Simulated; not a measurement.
**C8H17Cl: one molecule under many settings**

Aim: run C8H17Cl under a spread of inputs, and see what each costs and gives.

The runs use an electronic-structure code, Gaussian basis; the settings change from run to run.

## 1. The relaxed structure

An earlier PBE0-D4 in a triple-zeta def2 set relaxation fixed the geometry.

26 atoms, charge 0, spin multiplicity 1.

Atoms are counted from 1 here; the program's logs count them from 0.

Bond lengths: C1–C2 1.519 Å, C1–H10 1.094 Å, C1–H11 1.092 Å, C1–H12 1.094 Å, C2–C3 1.520 Å, C2–H13 1.096 Å, C2–H14 1.096 Å, C3–C4 1.519 Å, C3–H15 1.097 Å, C3–H16 1.097 Å, C4–C5 1.520 Å, C4–H17 1.098 Å, C4–H18 1.096 Å, C5–C6 1.523 Å, C5–H19 1.096 Å, C5–H20 1.097 Å, C6–C7 1.523 Å, C6–H21 1.096 Å and more. Angles: C2–C1–H10 111.1°, C2–C1–H11 111.6°, C2–C1–H12 111.1°, H10–C1–H11 107.7°, H10–C1–H12 107.4°, H11–C1–H12 107.7°, C1–C2–C3 113.0°, C1–C2–H13 109.6°, C1–C2–H14 109.6°, C3–C2–H13 109.2°, C3–C2–H14 109.2°, H13–C2–H14 105.9°, C2–C3–C4 113.5°, C2–C3–H15 109.2°, C2–C3–H16 109.3°, C4–C3–H15 109.3°, C4–C3–H16 109.4°, H15–C3–H16 105.9° and more.

## 2. rPW86-PBE/x2c-TZVPPall

Options: a point charge of 2.00 e beside it, rVV10 dispersion.

in.yaml reads:

```yaml
crystal:
  periodic: [false, false, false]
  atoms:
    - {symbol: C, position_ang: [-3.017669, -2.502136, -1.738457]}
    - {symbol: C, position_ang: [-1.620252, -2.041124, -1.363042]}
    - {symbol: C, position_ang: [-1.591811, -0.633145, -0.792004]}
    - {symbol: C, position_ang: [-0.198254, -0.161453, -0.413157]}
    - {symbol: C, position_ang: [-0.182719, 1.246370, 0.160915]}
    - {symbol: C, position_ang: [1.207170, 1.786864, 0.470130]}
    - {symbol: C, position_ang: [1.935630, 1.019930, 1.565616]}
    - {symbol: C, position_ang: [3.265421, 1.656769, 1.889942]}
    - {symbol: Cl, position_ang: [4.136285, 0.760391, 3.166205]}
    - {symbol: H, position_ang: [-3.460592, -1.843766, -2.491206]}
    - {symbol: H, position_ang: [-3.011737, -3.515534, -2.146205]}
    - {symbol: H, position_ang: [-3.680465, -2.498048, -0.868454]}
    - {symbol: H, position_ang: [-0.968499, -2.085473, -2.243444]}
    - {symbol: H, position_ang: [-1.187291, -2.734387, -0.632537]}
    - {symbol: H, position_ang: [-2.242677, -0.587377, 0.090407]}
    - {symbol: H, position_ang: [-2.025699, 0.062672, -1.521349]}
    - {symbol: H, position_ang: [0.450589, -0.198078, -1.297832]}
    - {symbol: H, position_ang: [0.231592, -0.866454, 0.307076]}
    - {symbol: H, position_ang: [-0.672836, 1.922081, -0.549126]}
    - {symbol: H, position_ang: [-0.791993, 1.272921, 1.072850]}
    - {symbol: H, position_ang: [1.121716, 2.838467, 0.767206]}
    - {symbol: H, position_ang: [1.811162, 1.776702, -0.445701]}
    - {symbol: H, position_ang: [1.320882, 0.988999, 2.471146]}
    - {symbol: H, position_ang: [2.104591, -0.016977, 1.264255]}
    - {symbol: H, position_ang: [3.143931, 2.676636, 2.256084]}
    - {symbol: H, position_ang: [3.923528, 1.675141, 1.020674]}
basis:
  gaussian: {orbitals: x2c-TZVPPall, point_charges: [{charge: 2.00, position_ang: [8.917, -0.805, -0.387]}]}
hamiltonian: {xc: {name: rPW86-PBE}, dispersion: rvv10}
output: {forces: true}
```

The run is started by

```bash
$ dft run in.yaml --threads 4 --pin off --events-out ev --progress --plain --max-ram 66560MiB --backend cuda --devices 0, --max-vram 37GiB
```

Output, cut to the lines that bear on the results:

```text
Functional definition: rPW86-PBE+rVV10
  name "rPW86-PBE+rVV10"
  cite "Murray, Lee & Langreth, J. Chem. Theory Comput. 5, 2754 (2009) doi:10.1021/ct900365q"
  cite "Perdew, Burke & Ernzerhof, Phys. Rev. Lett. 77, 3865 (1996) doi:10.1103/PhysRevLett.77.3865"
  cite "Vydrov & Van Voorhis, J. Chem. Phys. 133, 244103 (2010) doi:10.1063/1.3521275"
  cite "Sabatini, Gorni & de Gironcoli, Phys. Rev. B 87, 041108(R) (2013) doi:10.1103/PhysRevB.87.041108"
  parent "pbe"
[...]
2740 factors; their error is unknown
[...]
mean field -21165.64260784 eV, -777.8230192503 hartree, gradient 2.8e-5 eV, S^2 0.000000; 0 other end points of the search recorded, 0 dependent functions left out
[...]
reference -21165.64277469 eV, -777.8230253818 hartree; 41, 41 occupied and 487, 487 virtual orbitals, 2740 factors
Total energy: -21165.64277469 eV, -777.8230253818 hartree
Relativity: scalar
Atom 0 at    -3.017669    -2.502136    -1.738457 Å, force    -0.183957    -0.084485    -0.059920 eV/Å
Atom 1 at    -1.620252    -2.041124    -1.363042 Å, force     0.113204    -0.118912    -0.024765 eV/Å
Atom 2 at    -1.591811    -0.633145    -0.792004 Å, force    -0.158160     0.075014     0.008576 eV/Å
Atom 3 at    -0.198254    -0.161453    -0.413157 Å, force     0.108453    -0.053625     0.009373 eV/Å
Atom 4 at    -0.182719     1.246370     0.160915 Å, force    -0.177616     0.090750     0.010130 eV/Å
[...]
Atom 10 at    -3.011737    -3.515534    -2.146205 Å, force    -0.015844    -0.097032    -0.040224 eV/Å
Atom 11 at    -3.680465    -2.498048    -0.868454 Å, force    -0.072913    -0.005583     0.082674 eV/Å
Atom 12 at    -0.968499    -2.085473    -2.243444 Å, force     0.100773    -0.005417    -0.136956 eV/Å
Atom 13 at    -1.187291    -2.734387    -0.632537 Å, force     0.064658    -0.103470     0.110853 eV/Å
Atom 14 at    -2.242677    -0.587377     0.090407 Å, force    -0.073937     0.013783     0.098013 eV/Å
Atom 15 at    -2.025699     0.062672    -1.521349 Å, force    -0.051748     0.086841    -0.075520 eV/Å
Atom 16 at     0.450589    -0.198078    -1.297832 Å, force     0.110992    -0.004855    -0.169230 eV/Å
Atom 17 at     0.231592    -0.866454     0.307076 Å, force     0.062496    -0.137717     0.124243 eV/Å
Atom 18 at    -0.672836     1.922081    -0.549126 Å, force    -0.047486     0.082581    -0.053947 eV/Å
Atom 19 at    -0.791993     1.272921     1.072850 Å, force    -0.067393     0.021804     0.095600 eV/Å
Atom 20 at     1.121716     2.838467     0.767206 Å, force     0.004896     0.128722     0.032589 eV/Å
Atom 21 at     1.811162     1.776702    -0.445701 Å, force     0.098994     0.005872    -0.170969 eV/Å
Atom 22 at     1.320882     0.988999     2.471146 Å, force    -0.054102    -0.008653     0.101255 eV/Å
Atom 23 at     2.104591    -0.016977     1.264255 Å, force    -0.013357    -0.180070    -0.033400 eV/Å
Atom 24 at     3.143931     2.676636     2.256084 Å, force     0.010992     0.114995     0.028338 eV/Å
Atom 25 at     3.923528     1.675141     1.020674 Å, force     0.078285     0.061927    -0.199746 eV/Å
Dipole moment:    -0.728529     0.199112    -0.299051 e Å
```

It took 6 s on 1 × H100 (card shared with other runs) with 4 threads of AMD EPYC 7R13, shared host.

Largest force 0.827 eV/Å, dipole 3.90 D.

## 3. revPBE0/cc-pVTZ-DK

Options: multiplicity 3, atoms shaken by 0.08 Å, a point charge of -1.00 e beside it, D4 dispersion.

in.yaml reads:

```yaml
crystal:
  periodic: [false, false, false]
  atoms:
    - {symbol: C, position_ang: [-3.050544, -2.412658, -1.708210]}
    - {symbol: C, position_ang: [-1.635710, -2.068713, -1.315140]}
    - {symbol: C, position_ang: [-1.673660, -0.546733, -0.712118]}
    - {symbol: C, position_ang: [-0.202089, -0.177086, -0.531586]}
    - {symbol: C, position_ang: [-0.171881, 1.282688, 0.108360]}
    - {symbol: C, position_ang: [1.247596, 1.672936, 0.386131]}
    - {symbol: C, position_ang: [2.018935, 1.034237, 1.642139]}
    - {symbol: C, position_ang: [3.277288, 1.704926, 1.858437]}
    - {symbol: Cl, position_ang: [4.109418, 0.746879, 3.383060]}
    - {symbol: H, position_ang: [-3.511239, -1.732879, -2.487249]}
    - {symbol: H, position_ang: [-2.959320, -3.438046, -2.126176]}
    - {symbol: H, position_ang: [-3.596722, -2.486794, -0.956932]}
    - {symbol: H, position_ang: [-0.969019, -2.100838, -2.158679]}
    - {symbol: H, position_ang: [-1.065804, -2.647518, -0.748213]}
    - {symbol: H, position_ang: [-2.137947, -0.522647, 0.120113]}
    - {symbol: H, position_ang: [-2.059906, 0.089590, -1.526366]}
    - {symbol: H, position_ang: [0.457421, -0.192153, -1.258823]}
    - {symbol: H, position_ang: [0.171304, -0.908942, 0.131442]}
    - {symbol: H, position_ang: [-0.680769, 1.953425, -0.509690]}
    - {symbol: H, position_ang: [-0.716525, 1.281874, 1.016853]}
    - {symbol: H, position_ang: [1.137371, 2.769166, 0.716171]}
    - {symbol: H, position_ang: [1.917134, 1.882387, -0.545452]}
    - {symbol: H, position_ang: [1.441072, 0.989924, 2.386964]}
    - {symbol: H, position_ang: [2.172172, -0.016439, 1.226238]}
    - {symbol: H, position_ang: [3.170950, 2.586421, 2.269261]}
    - {symbol: H, position_ang: [3.909370, 1.717088, 1.066874]}
basis:
  gaussian: {orbitals: cc-pVTZ-DK, point_charges: [{charge: -1.00, position_ang: [7.648, 0.305, -0.015]}]}
magnetization: {spin_polarized: true, initial_magnetization: 2}
hamiltonian: {xc: {name: revPBE0}, dispersion: d4}
output: {forces: true}
```

Launched as before.

Output, cut to the lines that bear on the results:

```text
Functional definition: revPBE0
  name "revPBE0"
  cite "Zhang & Yang, Phys. Rev. Lett. 80, 890 (1998) doi:10.1103/PhysRevLett.80.890"
  cite "Adamo & Barone, J. Chem. Phys. 110, 6158 (1999) doi:10.1063/1.478522"
  cite "Perdew, Burke & Ernzerhof, Phys. Rev. Lett. 77, 3865 (1996) doi:10.1103/PhysRevLett.77.3865"
[...]
2718 factors; their error is unknown
[...]
mean field -21127.45033830 eV, -776.4194792324 hartree, gradient 6.9e-8 eV, S^2 2.007077; 4 other end points of the search recorded, 0 dependent functions left out
[...]
reference -21127.45039614 eV, -776.4194813580 hartree; 42, 40 occupied and 470, 472 virtual orbitals, 2718 factors
Total energy: -21128.72965061 eV, -776.4664930927 hartree
Relativity: scalar
Atom 0 at    -3.050544    -2.412658    -1.708210 Å, force     5.018458    -1.109206    -7.309176 eV/Å
[...]
Atom 16 at     0.457421    -0.192153    -1.258823 Å, force     2.466211    -0.069041    -4.521131 eV/Å
Atom 17 at     0.171304    -0.908942     0.131442 Å, force     0.702439    -0.577986     1.403378 eV/Å
Atom 18 at    -0.680769     1.953425    -0.509690 Å, force    -0.580775     1.168694    -1.375060 eV/Å
Atom 19 at    -0.716525     1.281874     1.016853 Å, force    -0.627769    -0.159512     1.179539 eV/Å
Atom 20 at     1.137371     2.769166     0.716171 Å, force     0.268933    -0.985155    -0.256799 eV/Å
Atom 21 at     1.917134     1.882387    -0.545452 Å, force    -0.980614    -1.248148     1.510002 eV/Å
Atom 22 at     1.441072     0.989924     2.386964 Å, force    -4.758400    -0.227498     5.975034 eV/Å
Atom 23 at     2.172172    -0.016439     1.226238 Å, force     0.094646     0.715380     1.038836 eV/Å
Atom 24 at     3.170950     2.586421     2.269261 Å, force    -0.282139     4.736055     2.152497 eV/Å
Atom 25 at     3.909370     1.717088     1.066874 Å, force     2.189759    -0.187326    -2.422157 eV/Å
Dipole moment:     0.270318     0.015079    -0.030932 e Å
```

Run time: 14 s. Hardware: 1 × H100 (card shared with other runs) with 4 threads of AMD EPYC 7R13, shared host.

Largest force 10.485 eV/Å, dipole 1.31 D, ⟨S²⟩ 2.007.

## 4. wB97/x2c-TZVPPall

Options: charge -1, multiplicity 2, atoms shaken by 0.03 Å, high accuracy, the search for lower states set to light.

in.yaml reads:

```yaml
crystal:
  periodic: [false, false, false]
  atoms:
    - {symbol: C, position_ang: [-2.973150, -2.499345, -1.739245]}
    - {symbol: C, position_ang: [-1.599561, -2.047658, -1.414210]}
    - {symbol: C, position_ang: [-1.586625, -0.635131, -0.734347]}
    - {symbol: C, position_ang: [-0.208852, -0.170075, -0.452607]}
    - {symbol: C, position_ang: [-0.201220, 1.251789, 0.216191]}
    - {symbol: C, position_ang: [1.202050, 1.798105, 0.467671]}
    - {symbol: C, position_ang: [1.936958, 1.003793, 1.594522]}
    - {symbol: C, position_ang: [3.249644, 1.645832, 1.879578]}
    - {symbol: Cl, position_ang: [4.123864, 0.745418, 3.157074]}
    - {symbol: H, position_ang: [-3.440558, -1.845011, -2.443885]}
    - {symbol: H, position_ang: [-3.016779, -3.530017, -2.183413]}
    - {symbol: H, position_ang: [-3.689398, -2.505798, -0.886646]}
    - {symbol: H, position_ang: [-0.969925, -2.088481, -2.271551]}
    - {symbol: H, position_ang: [-1.172219, -2.744311, -0.609942]}
    - {symbol: H, position_ang: [-2.263638, -0.591701, 0.115959]}
    - {symbol: H, position_ang: [-2.001217, 0.021000, -1.543168]}
    - {symbol: H, position_ang: [0.460517, -0.178711, -1.332721]}
    - {symbol: H, position_ang: [0.250883, -0.879417, 0.282396]}
    - {symbol: H, position_ang: [-0.660739, 1.918319, -0.525454]}
    - {symbol: H, position_ang: [-0.765390, 1.319173, 1.104162]}
    - {symbol: H, position_ang: [1.108550, 2.848468, 0.789872]}
    - {symbol: H, position_ang: [1.777482, 1.779830, -0.479392]}
    - {symbol: H, position_ang: [1.364004, 0.959176, 2.441985]}
    - {symbol: H, position_ang: [2.098584, 0.010860, 1.276939]}
    - {symbol: H, position_ang: [3.127423, 2.724888, 2.247243]}
    - {symbol: H, position_ang: [3.867296, 1.650736, 1.052263]}
basis:
  gaussian: {orbitals: x2c-TZVPPall}
total_charge: -1
magnetization: {spin_polarized: true, initial_magnetization: 1}
hamiltonian: {xc: {name: wB97}}
accuracy: high
scf: {lower_state_search: light}
```

Launched as before.

Output, cut to the lines that bear on the results:

```text
Functional definition: wB97
  name "wB97"
  cite "Chai & Head-Gordon, J. Chem. Phys. 128, 084106 (2008) doi:10.1063/1.2834918"
  cite "Becke, J. Chem. Phys. 107, 8554 (1997) doi:10.1063/1.475007"
[...]
  # The coefficients of nought are those of the uniform gas.
[...]
      + integral(e_c_pw_opposite_spin*poly(b97_u_opposite, 1, cos1, cos2, cos3, cos4))
9583 factors; integrals over basis functions are off by at most 1.5e-7 eV
1408 factors; integrals over basis functions are off by at most 2.8e-9 eV
[...]
mean field -21137.65181762 eV, -776.7943766827 hartree, gradient 6.5e-8 eV, S^2 0.752073; 6 other end points of the search recorded, 0 dependent functions left out
reference -21137.65181680 eV, -776.7943766524 hartree; 42, 41 occupied and 486, 487 virtual orbitals, 9583 factors
Total energy: -21137.65181680 eV, -776.7943766524 hartree
Relativity: scalar
```

Run time: 42 s. Hardware: 1 × H100 (card shared with other runs) with 4 threads of AMD EPYC 7R13, shared host; peak host memory 3.2 GiB.

⟨S²⟩ 0.752.

## 5. r2SCAN50/def2-mTZVPP

Set apart from the defaults: a grid of angular degree 23, D3(BJ) dispersion.

in.yaml reads:

```yaml
crystal:
  periodic: [false, false, false]
  atoms:
    - {symbol: C, position_ang: [-3.017669, -2.502136, -1.738457]}
    - {symbol: C, position_ang: [-1.620252, -2.041124, -1.363042]}
    - {symbol: C, position_ang: [-1.591811, -0.633145, -0.792004]}
    - {symbol: C, position_ang: [-0.198254, -0.161453, -0.413157]}
    - {symbol: C, position_ang: [-0.182719, 1.246370, 0.160915]}
    - {symbol: C, position_ang: [1.207170, 1.786864, 0.470130]}
    - {symbol: C, position_ang: [1.935630, 1.019930, 1.565616]}
    - {symbol: C, position_ang: [3.265421, 1.656769, 1.889942]}
    - {symbol: Cl, position_ang: [4.136285, 0.760391, 3.166205]}
    - {symbol: H, position_ang: [-3.460592, -1.843766, -2.491206]}
    - {symbol: H, position_ang: [-3.011737, -3.515534, -2.146205]}
    - {symbol: H, position_ang: [-3.680465, -2.498048, -0.868454]}
    - {symbol: H, position_ang: [-0.968499, -2.085473, -2.243444]}
    - {symbol: H, position_ang: [-1.187291, -2.734387, -0.632537]}
    - {symbol: H, position_ang: [-2.242677, -0.587377, 0.090407]}
    - {symbol: H, position_ang: [-2.025699, 0.062672, -1.521349]}
    - {symbol: H, position_ang: [0.450589, -0.198078, -1.297832]}
    - {symbol: H, position_ang: [0.231592, -0.866454, 0.307076]}
    - {symbol: H, position_ang: [-0.672836, 1.922081, -0.549126]}
    - {symbol: H, position_ang: [-0.791993, 1.272921, 1.072850]}
    - {symbol: H, position_ang: [1.121716, 2.838467, 0.767206]}
    - {symbol: H, position_ang: [1.811162, 1.776702, -0.445701]}
    - {symbol: H, position_ang: [1.320882, 0.988999, 2.471146]}
    - {symbol: H, position_ang: [2.104591, -0.016977, 1.264255]}
    - {symbol: H, position_ang: [3.143931, 2.676636, 2.256084]}
    - {symbol: H, position_ang: [3.923528, 1.675141, 1.020674]}
basis:
  gaussian: {orbitals: def2-mTZVPP, final_grid: {core_spheres: 8, valence_spheres: 7, degree: 23}}
hamiltonian: {xc: {name: r2SCAN50}, dispersion: d3bj}
output: {forces: true}
```

The run is started by

```bash
$ dft run in.yaml --threads 4 --pin off --events-out ev --progress --plain --max-ram 66560MiB --backend cpu
```

Output, cut to the lines that bear on the results:

```text
Warning: the engine holds no damping parameters fitted to this dispersion correction and functional, so the run takes those fitted to r2scan50 beside the three-body term, which d3bj leaves out (hamiltonian.dispersion, under Limitations)
Functional definition: r2SCAN50
  name "r2SCAN50"
  cite "Bursch, Neugebauer, Ehlert & Grimme, J. Chem. Phys. 156, 134105 (2022) doi:10.1063/5.0086040"
  cite "Furness, Kaplan, Ning, Perdew & Sun, J. Phys. Chem. Lett. 11, 8208 (2020) doi:10.1021/acs.jpclett.0c02405"
  cite "Furness, Kaplan, Ning, Perdew & Sun, J. Phys. Chem. Lett. 11, 9248 (2020) doi:10.1021/acs.jpclett.0c03077"
  parent r2scan
[...]
2467 factors; integrals over basis functions are off by at most 1.3e-3 eV
[...]
mean field -21092.50456867 eV, -775.1352458855 hartree, gradient 2.7e-5 eV, S^2 0.000000; 0 other end points of the search recorded, 0 dependent functions left out
[...]
reference -21092.50457881 eV, -775.1352462582 hartree; 41, 41 occupied and 223, 223 virtual orbitals, 2467 factors
[...]
Atom 15 at    -2.025699     0.062672    -1.521349 Å, force     0.125175    -0.190333     0.186014 eV/Å
Atom 16 at     0.450589    -0.198078    -1.297832 Å, force    -0.172661     0.017011     0.234925 eV/Å
Atom 17 at     0.231592    -0.866454     0.307076 Å, force    -0.122205     0.184596    -0.176791 eV/Å
Atom 18 at    -0.672836     1.922081    -0.549126 Å, force     0.146195    -0.180879     0.183612 eV/Å
Atom 19 at    -0.791993     1.272921     1.072850 Å, force     0.165361    -0.012386    -0.239351 eV/Å
Atom 20 at     1.121716     2.838467     0.767206 Å, force     0.010308    -0.284365    -0.071612 eV/Å
Atom 21 at     1.811162     1.776702    -0.445701 Å, force    -0.160934    -0.004182     0.241742 eV/Å
Atom 22 at     1.320882     0.988999     2.471146 Å, force     0.165139     0.012996    -0.243423 eV/Å
Atom 23 at     2.104591    -0.016977     1.264255 Å, force    -0.035819     0.276219     0.072181 eV/Å
Atom 24 at     3.143931     2.676636     2.256084 Å, force     0.029374    -0.299026    -0.094875 eV/Å
Atom 25 at     3.923528     1.675141     1.020674 Å, force    -0.191305    -0.018110     0.249056 eV/Å
Dipole moment:    -0.306547     0.182612    -0.358901 e Å
```

It took 7.5 s on 4 threads of AMD EPYC 7R13, shared host.

Largest force 0.324 eV/Å, dipole 2.43 D.

## 6. wB97/cc-pVTZ-DK

This run has charge -1, multiplicity 2, restricted open-shell orbitals, relativity set to scalar, the search for lower states set to light.

in.yaml, as its differences from that of step 5:

```diff
@@ -30,4 +30,7 @@
 basis:
-  gaussian: {orbitals: def2-mTZVPP, final_grid: {core_spheres: 8, valence_spheres: 7, degree: 23}}
-hamiltonian: {xc: {name: r2SCAN50}, dispersion: d3bj}
+  gaussian: {orbitals: cc-pVTZ-DK}
+total_charge: -1
+magnetization: {spin_polarized: false, initial_magnetization: 1}
+hamiltonian: {xc: {name: wB97}, pseudopotentials: {relativity: scalar}}
+scf: {lower_state_search: light}
 output: {forces: true}
```

The run is started by

```bash
$ dft run in.yaml --threads 4 --pin off --events-out ev --progress --plain --max-ram 66560MiB --backend cuda --devices 0, --max-vram 37GiB
```

Output, cut to the lines that bear on the results:

```text
Functional definition: wB97
  name "wB97"
  cite "Chai & Head-Gordon, J. Chem. Phys. 128, 084106 (2008) doi:10.1063/1.2834918"
  cite "Becke, J. Chem. Phys. 107, 8554 (1997) doi:10.1063/1.475007"
[...]
  # The coefficients of nought are those of the uniform gas.
[...]
      + integral(e_c_pw_opposite_spin*poly(b97_u_opposite, 1, cos1, cos2, cos3, cos4))
2618 factors; their error is unknown
862 factors; integrals over basis functions are off by at most 2.0e-5 eV
[...]
mean field -21138.19377034 eV, -776.8142930776 hartree, gradient 2.2e-5 eV, S^2 0.750000; 7 other end points of the search recorded, 0 dependent functions left out
[...]
reference -21138.19376083 eV, -776.8142927281 hartree; 42, 41 occupied and 470, 471 virtual orbitals, 2618 factors
Total energy: -21138.19376083 eV, -776.8142927281 hartree
Relativity: scalar
[...]
Atom 16 at     0.450589    -0.198078    -1.297832 Å, force     0.022495    -0.016243     0.045931 eV/Å
Atom 17 at     0.231592    -0.866454     0.307076 Å, force     0.035557     0.020177    -0.002864 eV/Å
Atom 18 at    -0.672836     1.922081    -0.549126 Å, force    -0.053145     0.033001    -0.092063 eV/Å
Atom 19 at    -0.791993     1.272921     1.072850 Å, force    -0.043376    -0.018062     0.034016 eV/Å
Atom 20 at     1.121716     2.838467     0.767206 Å, force     0.133693     0.122819     0.047143 eV/Å
Atom 21 at     1.811162     1.776702    -0.445701 Å, force     0.158059     0.092469    -0.021386 eV/Å
Atom 22 at     1.320882     0.988999     2.471146 Å, force    -0.129350     0.125893     0.205216 eV/Å
Atom 23 at     2.104591    -0.016977     1.264255 Å, force     0.132632    -0.194014    -0.148095 eV/Å
Atom 24 at     3.143931     2.676636     2.256084 Å, force    -0.162791     0.416718     0.062215 eV/Å
Atom 25 at     3.923528     1.675141     1.020674 Å, force     0.137887     0.021799    -0.370771 eV/Å
Dipole moment:    -1.931367    -1.188254    -1.105834 e Å
```

It took 19 s on 1 × H100 (card shared with other runs) with 4 threads of AMD EPYC 7R13, shared host.

Largest force 2.595 eV/Å.

(Part 1 of 2 ends here.)
